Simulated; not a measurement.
# BeRu3: which structure is lowest, part 2 of 3

Which of 2 starting structures gives the lowest energy for BeRu3? Each is relaxed alike.

DFT PBE, scalar-relativistic, plane waves, PAW. The steps go on from the part before.

## 4. Changing settings: ecutrho_ratio 12, hubbard.sites [{species: Ru, l: d, u_eff: 3.0}], hubbard.double_counting fll, occupations.method tetrahedron, width left out

input.yaml

```yaml
crystal:
  lattice:
    - [-1.79936174, 1.79936174, 3.9472567705]
    - [1.79936174, -1.79936174, 3.9472567705]
    - [1.79936174, 1.79936174, -3.9472567705]
  atoms:
    - { symbol: Be, position: [0.0, 0.0, 0.0] }
    - { symbol: Ru, position: [0.75, 0.25, 0.5] }
    - { symbol: Ru, position: [0.25, 0.75, 0.5] }
    - { symbol: Ru, position: [0.5, 0.5, 0.0] }
basis:
  ecutwfc: 420
  ecutrho_ratio: 12
kpoints:
  mp_grid: { grid: [18, 18, 18] }
hamiltonian:
  xc: pbe
  hubbard: { sites: [{ species: Ru, l: d, u_eff: 3.0 }], double_counting: fll }
scf:
  occupations: { method: tetrahedron }
output:
  forces: true
  eigenvalues: true
  stress: true
```

Command:

```bash
> dft run input.yaml --threads 1 --pin off --max-ram 2560MiB --backend cpu --events-out ev --progress --plain --runs-dir out
```

Log (excerpt; [...] marks lines left out):

```text
Warning: output.forces, output.stress, relax.cell or npt_langevin: where a Kohn–Sham band that disperses or a degenerate level is filled in part under the method tetrahedron, the forces or the stress that this run publishes need not agree with its energy (scf.occupations.method in the [...]
Warning: RAYON_NUM_THREADS=1 ignored (pool sized by the plan → 1); use --threads N
Be: projections on atomic orbitals take those of the free atom [He] 2s2, of charge +0.00 (hamiltonian.pseudopotentials.projection_atoms); the dataset's partial waves leave at most 1.1e-9 of an orbital's norm unspanned inside its sphere
[...]
E sigma→0 (E₀):  -17719.816173 eV
Entropy (-TS):   -0.000007 eV (-0.002 meV/atom)
Fermi energy:    19.198011 eV
[...]
--- Forces (eV/Å), atoms counted from 1 ---
  atom   1  Be     0.00000000     0.00000000     0.00000000
  atom   2  Ru    -0.00000000     0.00000000     0.00000000
  atom   3  Ru     0.00000000    -0.00000000     0.00000000
  atom   4  Ru     0.00000000     0.00000000    -0.00000000
[...]
--- Stress (GPa, compression-positive) ---
       -2.939557       0.000000      -0.000000
        0.000000      -2.939557       0.000000
        0.000000       0.000000       0.101876
  P = ⅓ Tr σ = -1.9257 GPa (-19.257 kbar)
--- Band table (eV; the first three rows and the last of 480) ---
[...]
Occupation matrices written to <dir>
```

Run time: 68 s. Hardware: 1 thread of Arm Neoverse V1, shared host; peak memory 1.4 GiB.

```tsv
run	ending	energy change	pressure (GPa)	gap (eV)	force (eV/Å)	cycles	time
step 3	converged	0	0.0	0.00	0.00	-	3.5 min
variant	converged	+2.15 eV/atom (σ→0) (U changed: no physical gain or loss)	-1.9	0.00	0.00	9	68 s
```

Changing the numerical grids, Hubbard U and smearing moves the energy by +2.15 eV/atom (σ→0 values), and the pressure goes from 0.0 to -1.9 GPa. The U term adds an energy of its own, so the shift says nothing about which run is better.

## 5. Candidate B: Cu3Au (L1_2) type (Pm-3m, No. 221)

The structure is cubic, space group Pm-3m (No. 221). The conventional cell has a = 3.709 Å, b = 3.709 Å, c = 3.709 Å, α = 90.00°, β = 90.00°, γ = 90.00°. Be (site symmetry m-3m) has 12 Ru at 2.62 Å as nearest neighbours. Ru (site symmetry 4/mmm) has 4 Be at 2.62 Å and 8 Ru at 2.62 Å as nearest neighbours.

```cif
data_structure
_symmetry_space_group_name_H-M 'Pm-3m'
_symmetry_Int_Tables_number 221
_cell_length_a 3.7091
_cell_length_b 3.7091
_cell_length_c 3.7091
_cell_angle_alpha 90.000
_cell_angle_beta 90.000
_cell_angle_gamma 90.000
_cell_volume 51.03
loop_
_atom_site_label
_atom_site_type_symbol
_atom_site_symmetry_multiplicity
_atom_site_Wyckoff_symbol
_atom_site_fract_x
_atom_site_fract_y
_atom_site_fract_z
_atom_site_occupancy
Be1 Be 1 a 0.00000 0.00000 0.00000 1
Ru1 Ru 3 c 0.00000 0.50000 0.50000 1
```

## 6. Probe: one point at the start (candidate B)

input.yaml

```yaml
crystal:
  lattice:
    - [3.7091230804, 0.0, 0.0]
    - [0.0, 3.7091230804, 0.0]
    - [0.0, 0.0, 3.7091230804]
  atoms:
    - { symbol: Be, position: [0.0, 0.0, 0.0] }
    - { symbol: Ru, position: [0.0, 0.5, 0.5] }
    - { symbol: Ru, position: [0.5, 0.0, 0.5] }
    - { symbol: Ru, position: [0.5, 0.5, 0.0] }
basis:
  ecutwfc: 420
kpoints:
  mp_grid: { grid: [6, 6, 6] }
hamiltonian:
  xc: pbe
scf:
  occupations: { method: gaussian, width: 0.1 }
  lower_state_search: "off"
output:
  forces: true
  stress: true
  eigenvalues: true
```

Command:

```bash
> dft run input.yaml --threads 1 --pin off --max-ram 2560MiB --backend cpu --events-out ev --progress --plain --runs-dir out
```

Log (excerpt; [...] marks lines left out):

```text
[...]
SCF converged after 6 iterations
Free energy (F): -17727.939052 eV
[...]
E sigma→0 (E₀):  -17727.927958 eV
Entropy (-TS):   -0.022188 eV (-5.547 meV/atom)
Fermi energy:    19.834570 eV
[...]
--- Forces (eV/Å), atoms counted from 1 ---
  atom   1  Be    -0.00000000    -0.00000000     0.00000000
  atom   2  Ru     0.00000000    -0.00000000     0.00000000
  atom   3  Ru     0.00000000    -0.00000000     0.00000000
  atom   4  Ru     0.00000000    -0.00000000     0.00000000
[...]
--- Stress (GPa, compression-positive) ---
        1.644651      -0.000000       0.000000
       -0.000000       1.644651       0.000000
       -0.000000       0.000000       1.644651
  P = ⅓ Tr σ = 1.6447 GPa (16.447 kbar)
--- Band table (eV; the first three rows and the last of 20) ---
[...]
```

Wall time 1.8 s (1 thread of Arm Neoverse V1, shared host); peak memory 0.3 GiB.

Read-out: pressure 1.6 GPa, largest force 0.00 eV/Å, gap on this mesh none (metal). By this gap the next run takes a mesh of 12×12×12.

[end of part 2 of 3]
